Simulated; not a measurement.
# TiAl3: a normal mode against strain

Aim: map the energy of TiAl₃ (I4/mmm, No. 139; 4 atoms in the cell) over two coordinates, and find its wells, ridges and stiffness.

Computed with an electronic-structure code (DFT PBE, scalar-relativistic, plane waves, PAW, unless a step's input says otherwise).

4 further runs of the same task are left out: 1 that didn't finish, 3 set aside as unsound or not needed. Runs told in other sessions of the task aren't counted.

## Step 1: The structure to begin with

The structure is tetragonal, space group I4/mmm (No. 139). Conventional cell: a = 3.845 Å, b = 3.845 Å, c = 8.622 Å, α = 90.00°, β = 90.00°, γ = 90.00°. Ti (site symmetry 4/mmm) is surrounded by 12 Al at 2.72 to 2.89 Å. Al (site symmetry 4/mmm) is surrounded by 4 Ti at 2.72 Å and 8 Al at 2.89 Å. Al (site symmetry -4m2) has 8 Al at 2.72 to 2.89 Å and 4 Ti at 2.89 Å in its first shell of neighbours.

Coordinates:

```cif
data_structure
_symmetry_space_group_name_H-M 'I4/mmm'
_symmetry_Int_Tables_number 139
_cell_length_a 3.8452
_cell_length_b 3.8452
_cell_length_c 8.6223
_cell_angle_alpha 90.000
_cell_angle_beta 90.000
_cell_angle_gamma 90.000
_cell_volume 127.48
loop_
_atom_site_label
_atom_site_type_symbol
_atom_site_symmetry_multiplicity
_atom_site_Wyckoff_symbol
_atom_site_fract_x
_atom_site_fract_y
_atom_site_fract_z
_atom_site_occupancy
Ti1 Ti 2 a 0.00000 0.00000 0.00000 1
Al1 Al 2 b 0.50000 0.50000 0.00000 1
Al2 Al 4 d 0.00000 0.50000 0.25000 1
```

It goes back to an entry of the Materials Project, which need not be the stable form.

It is the result of an earlier relaxation at this level (volume 15.94 Å³/atom; gap on the mesh: none (metal)).

## Step 2: The grid

The energy is mapped over a normal mode and a strain (zone-centre modes of the cell shown) (x along [1 0 0], y along [0 1 0], z along [0 0 1] of the conventional cell).

First coordinate, amplitude of mode 9 (331 cm⁻¹), largest displacement in the unstrained cell: 5 values from −0.117 Å. Second coordinate, strain +e along z and -e/2 along x and y: 5 values from −7.0 %.

Nothing else is relaxed (the pattern is fixed in fractional coordinates). Energies count from the relaxed high-symmetry cell. Points are written as (first, second).

The modes come from a phonon run on the reference cell, made beforehand.

Displacement patterns for an amplitude of 1 (Å):

```tsv
atom	x1	y1	z1
Ti1	0.000	0.000	0.000
Al2	0.000	0.000	0.000
Al3	1.000	0.000	0.000
Al4	-1.000	0.000	0.000
```

Of the runs on the grid, 8 are shown in the steps below; the others differ only in the two coordinates.

## Step 3: Grid point (0.000 Å, −7.0 %)

input.yaml reads:

```yaml
crystal:
  lattice:
    - [-1.9898692446, 1.9898692446, 4.0093556523]
    - [1.9898692446, -1.9898692446, 4.0093556523]
    - [1.9898692446, 1.9898692446, -4.0093556523]
  atoms:
    - { symbol: Ti, position: [0.0, 0.0, 0.0] }
    - { symbol: Al, position: [0.5, 0.5, 0.0] }
    - { symbol: Al, position: [0.75, 0.25, 0.5] }
    - { symbol: Al, position: [0.25, 0.75, 0.5] }
basis:
  ecutwfc: 520.0
kpoints:
  mp_grid: { grid: [14, 14, 14] }
hamiltonian:
  xc: pbe
  pseudopotentials: { kind: paw, paw: { folder: soft_1 } }
scf:
  occupations: { method: gaussian, width: 0.15 }
output:
  forces: true
  stress: true
  eigenvalues: true
```

Run with:

```console
$ dft run input.yaml --threads 2 --pin off --max-ram 4096MiB --backend cpu --events-out ev --progress --plain --runs-dir out
```

Log (excerpt; [...] marks lines left out):

```text
Warning: RAYON_NUM_THREADS=2 ignored (pool sized by the plan → 2); use --threads N
[...]
Pseudopotentials: kind: paw
Pseudopotential: Ti, paw, valence charge 12, recommended cutoff 420 eV (normal), <dir>
Pseudopotential: Al, paw, valence charge 3, recommended cutoff 420 eV (normal), <dir>
Functional definition: PBE
[...]
Crystal: 4 atoms, lattice volume = 63.501 Å³
Basis set: ecut = 520 eV, 1695 PW (Γ), exchange–correlation on 80×80×80 points (8 copies of the dense FFT grid, shifted against one another)
Bands: 15, of which v1, the nominal top of the filled ones, is band 11 counted from 1 (10 counted from 0)
Symmetry: 16 space group operations
Space group: I4/mmm (ITA 139), of the structure as read, at distance tolerance 4.0e-5 Å
k-points: 244 of 2744
[...]
SCF iter   1: F=—  HF=-4113.793005 eV  |F-HF|=—  |Δ(HF+E_count)|=         —  Δρ=2.92e-2  dr2=5.94e-1  ethr=3.10e-3  ⟨swp⟩=5.2  Hψ=18754  notcnv=0
[...]
SCF iter   7: F=-4113.534002 eV  HF=-4113.534002 eV  |F-HF|=2.72e-9  |Δ(HF+E_count)|=   2.47e-8  Δρ=3.21e-6  dr2=6.16e-9  ethr=4.76e-10  ⟨swp⟩=3.9  Hψ=13547  notcnv=0
[...]
SCF converged after 7 iterations
Free energy (F): -4113.534002 eV
[...]
E sigma→0 (E₀):  -4113.519223 eV
Entropy (-TS):   -0.029558 eV (-7.389 meV/atom)
Fermi energy:    9.582281 eV
[...]
--- Forces (eV/Å), atoms counted from 1 ---
  atom   1  Ti    -0.00000000     0.00000000     0.00000000
  atom   2  Al    -0.00000000     0.00000000     0.00000000
  atom   3  Al     0.00000000    -0.00000000     0.00000000
  atom   4  Al     0.00000000     0.00000000     0.00000000
[...]
--- Stress (GPa, compression-positive) ---
       -4.595568      -0.000000       0.000000
       -0.000000      -4.595568       0.000000
        0.000000       0.000000      11.670463
  P = ⅓ Tr σ = 0.8264 GPa (8.264 kbar)
--- Band table (eV; the first three rows and the last of 244) ---
  k-point 0: bands = ["-46.9557", "-23.2871", "-23.2871", "-23.1850", "-0.5297", "7.4920", "7.7251", "7.9649", "7.9733", "7.9733", "10.1956", "10.7649", "10.7649", "11.3947", "11.6866"]
[...]
```

Run time: 18 s. Hardware: 2 threads of Arm Neoverse N1, shared host; peak memory 0.55 GiB.

On the map this point reads 243 meV.

## Step 4: Point (−0.059 Å, −7.0 %)

input.yaml, as its differences from that of step 3:

```diff
@@ -8,4 +8,4 @@
     - { symbol: Al, position: [0.5, 0.5, 0.0] }
-    - { symbol: Al, position: [0.75, 0.25, 0.5] }
-    - { symbol: Al, position: [0.25, 0.75, 0.5] }
+    - { symbol: Al, position: [0.75, 0.2347860607, 0.4847860607] }
+    - { symbol: Al, position: [0.25, 0.7652139393, 0.5152139393] }
 basis:
@@ -23 +23,5 @@
   eigenvalues: true
+  write_density: true
+  write_potential: true
+  elf: true
+  volumetric_format: npy
```

Run with:

```console
$ dft run input.yaml --threads 2 --pin off --max-ram 4096MiB --backend cpu --events-out ev --progress --plain --runs-dir out
```

Log (excerpt; [...] marks lines left out):

```text
Warning: RAYON_NUM_THREADS=2 ignored (pool sized by the plan → 2); use --threads N
[...]
[... 4 set-up lines as earlier in the session ...]
[...]
Crystal: 4 atoms, lattice volume = 63.501 Å³
Basis set: ecut = 520 eV, 1695 PW (Γ), exchange–correlation on 80×80×80 points (8 copies of the dense FFT grid, shifted against one another)
Bands: 15, of which v1, the nominal top of the filled ones, is band 11 counted from 1 (10 counted from 0)
Symmetry: 4 space group operations
Space group: C2/m (ITA 12), of the structure as read, at distance tolerance 4.0e-5 Å
k-points: 744 of 2744
[...]
SCF iter   1: F=—  HF=-4113.773301 eV  |F-HF|=—  |Δ(HF+E_count)|=         —  Δρ=2.96e-2  dr2=6.22e-1  ethr=3.10e-3  ⟨swp⟩=5.2  Hψ=57311  notcnv=0
[...]
SCF iter   7: F=-4113.504106 eV  HF=-4113.504106 eV  |F-HF|=2.03e-9  |Δ(HF+E_count)|=   2.89e-8  Δρ=3.30e-6  dr2=6.05e-9  ethr=4.76e-10  ⟨swp⟩=7.2  Hψ=63795  notcnv=0
[...]
SCF converged after 7 iterations
Free energy (F): -4113.504106 eV
[...]
E sigma→0 (E₀):  -4113.489388 eV
Entropy (-TS):   -0.029436 eV (-7.359 meV/atom)
Fermi energy:    9.582815 eV
[...]
--- Forces (eV/Å), atoms counted from 1 ---
  atom   1  Ti     0.00000000     0.00000000     0.00000000
  atom   2  Al     0.00000000     0.00000000     0.00000000
  atom   3  Al     0.49550766     0.00000000    -0.00420764
  atom   4  Al    -0.49550766     0.00000000     0.00420764
[...]
--- Stress (GPa, compression-positive) ---
       -4.245635       0.000000       0.236247
        0.000000      -4.308203       0.000000
        0.236248       0.000000      11.725911
  P = ⅓ Tr σ = 1.0574 GPa (10.574 kbar)
--- Band table (eV; the first three rows and the last of 744) ---
  k-point 0: bands = ["-46.9566", "-23.2889", "-23.2882", "-23.1853", "-0.5344", "7.4674", "7.7119", "7.9608", "7.9643", "8.0062", "10.1970", "10.7617", "10.7750", "11.3899", "11.6654"]
[...]
```

It took 77 s on 2 threads of Arm Neoverse N1, shared host; peak memory 0.98 GiB.

The maps below are laid out on this run's own conventional cell (a, b, c = 8.952, 3.980, 3.980 Å).

Density in a lattice plane of the grid's cell (edges 8.95 and 3.98 Å, at 0.000 of the third edge), which holds Ti and Al.

Ten even steps from ' ' (0.05 e/Å³) to '@' (12.20 e/Å³):
```
==..                                        ..==
                                                
                                                
                                                
                                                
                                                
====..                                        ..
@@**..                                      ..**
```
Columns run along the first of these edges and rows up along the second, over one cell in 24 and 8 even steps from the bottom left corner. Atoms in the plane (fractional): Ti at (0.00, 0.00), Al at (0.50, 0.50), Al at (0.25, 0.77), Al at (0.75, 0.23).

ELF in the same plane.

Values, 6 rows by 12 columns:
```
0.58 0.17 0.55 0.15 0.29 0.62 0.60 0.68 0.43 0.38 0.22 0.48
0.12 0.55 0.29 0.06 0.57 0.67 0.30 0.27 0.25 0.34 0.40 0.14
0.39 0.55 0.62 0.52 0.41 0.25 0.86 0.25 0.41 0.52 0.62 0.55
0.12 0.14 0.40 0.34 0.25 0.27 0.30 0.67 0.57 0.06 0.29 0.55
0.58 0.48 0.22 0.38 0.43 0.68 0.60 0.62 0.29 0.15 0.55 0.17
0.53 0.50 0.47 0.48 0.53 0.62 0.39 0.62 0.53 0.48 0.47 0.50
```
Columns run along the first of these edges and rows up along the second, over one cell in 12 and 6 even steps from the bottom left corner. Atoms in the plane (fractional): Ti at (0.00, 0.00), Al at (0.50, 0.50), Al at (0.25, 0.77), Al at (0.75, 0.23).

Both are smooth fields of the valence electrons: close to the nuclei they are not physical.

Outside the cores ELF peaks at 0.70 on the Al–Al line, 1.3 Å from Al; 0.65 beside Al, off the lines to its neighbours, 1.1 Å from Al.

That is 273 meV from the zero.

## Step 5: The run at (−0.059 Å, 7.0 %)

input.yaml, as its differences from that of step 4:

```diff
@@ -2,5 +2,5 @@
   lattice:
-    - [-1.9898692446, 1.9898692446, 4.0093556523]
-    - [1.9898692446, -1.9898692446, 4.0093556523]
-    - [1.9898692446, 1.9898692446, -4.0093556523]
+    - [-1.855288716, 1.855288716, 4.6129145677]
+    - [1.855288716, -1.855288716, 4.6129145677]
+    - [1.855288716, 1.855288716, -4.6129145677]
   atoms:
@@ -23,5 +23 @@
   eigenvalues: true
-  write_density: true
-  write_potential: true
-  elf: true
-  volumetric_format: npy
```

Run with:

```console
$ dft run input.yaml --threads 2 --pin off --max-ram 4096MiB --backend cpu --events-out ev --progress --plain --runs-dir out
```

Log (excerpt; [...] marks lines left out):

```text
Warning: RAYON_NUM_THREADS=2 ignored (pool sized by the plan → 2); use --threads N
[...]
[... 4 set-up lines as earlier in the session ...]
[...]
Crystal: 4 atoms, lattice volume = 63.512 Å³
Basis set: ecut = 520 eV, 1677 PW (Γ), FFT grids on a1+a3, a2+a3, a3, exchange–correlation on 60×60×80 points (8 copies of the dense FFT grid, shifted against one another)
Bands: 15, of which v1, the nominal top of the filled ones, is band 11 counted from 1 (10 counted from 0)
[... 2 set-up lines as earlier in the session ...]
k-points: 744 of 2744
[...]
SCF iter   1: F=—  HF=-4113.771677 eV  |F-HF|=—  |Δ(HF+E_count)|=         —  Δρ=2.93e-2  dr2=7.78e-1  ethr=3.10e-3  ⟨swp⟩=5.2  Hψ=57460  notcnv=0
[...]
SCF iter   7: F=-4113.461360 eV  HF=-4113.461360 eV  |F-HF|=3.80e-9  |Δ(HF+E_count)|=   3.55e-8  Δρ=2.70e-6  dr2=5.86e-9  ethr=4.76e-10  ⟨swp⟩=5.1  Hψ=47618  notcnv=0
[...]
SCF converged after 7 iterations
Free energy (F): -4113.461360 eV
[...]
E sigma→0 (E₀):  -4113.454037 eV
Entropy (-TS):   -0.014646 eV (-3.661 meV/atom)
Fermi energy:    9.517297 eV
[...]
--- Forces (eV/Å), atoms counted from 1 ---
  atom   1  Ti     0.00000000     0.00000000     0.00000000
  atom   2  Al     0.00000000     0.00000000     0.00000000
  atom   3  Al     0.82708297     0.00000000    -0.00391413
  atom   4  Al    -0.82708297     0.00000000     0.00391413
[...]
--- Stress (GPa, compression-positive) ---
        8.705085       0.000000       0.559546
        0.000000       9.100513       0.000000
        0.559546       0.000000     -11.391620
  P = ⅓ Tr σ = 2.1380 GPa (21.380 kbar)
--- Band table (eV; the first three rows and the last of 744) ---
  k-point 0: bands = ["-46.9425", "-23.2427", "-23.2355", "-23.2355", "-0.5697", "5.7997", "6.2016", "8.2635", "8.6422", "8.6669", "10.4465", "11.7720", "11.7774", "11.7884", "12.4572"]
[...]
```

Wall time 56 s (2 threads of Arm Neoverse N1, shared host); peak memory 0.98 GiB.

That is 316 meV from the zero.

(Part 1 of 2 ends here.)
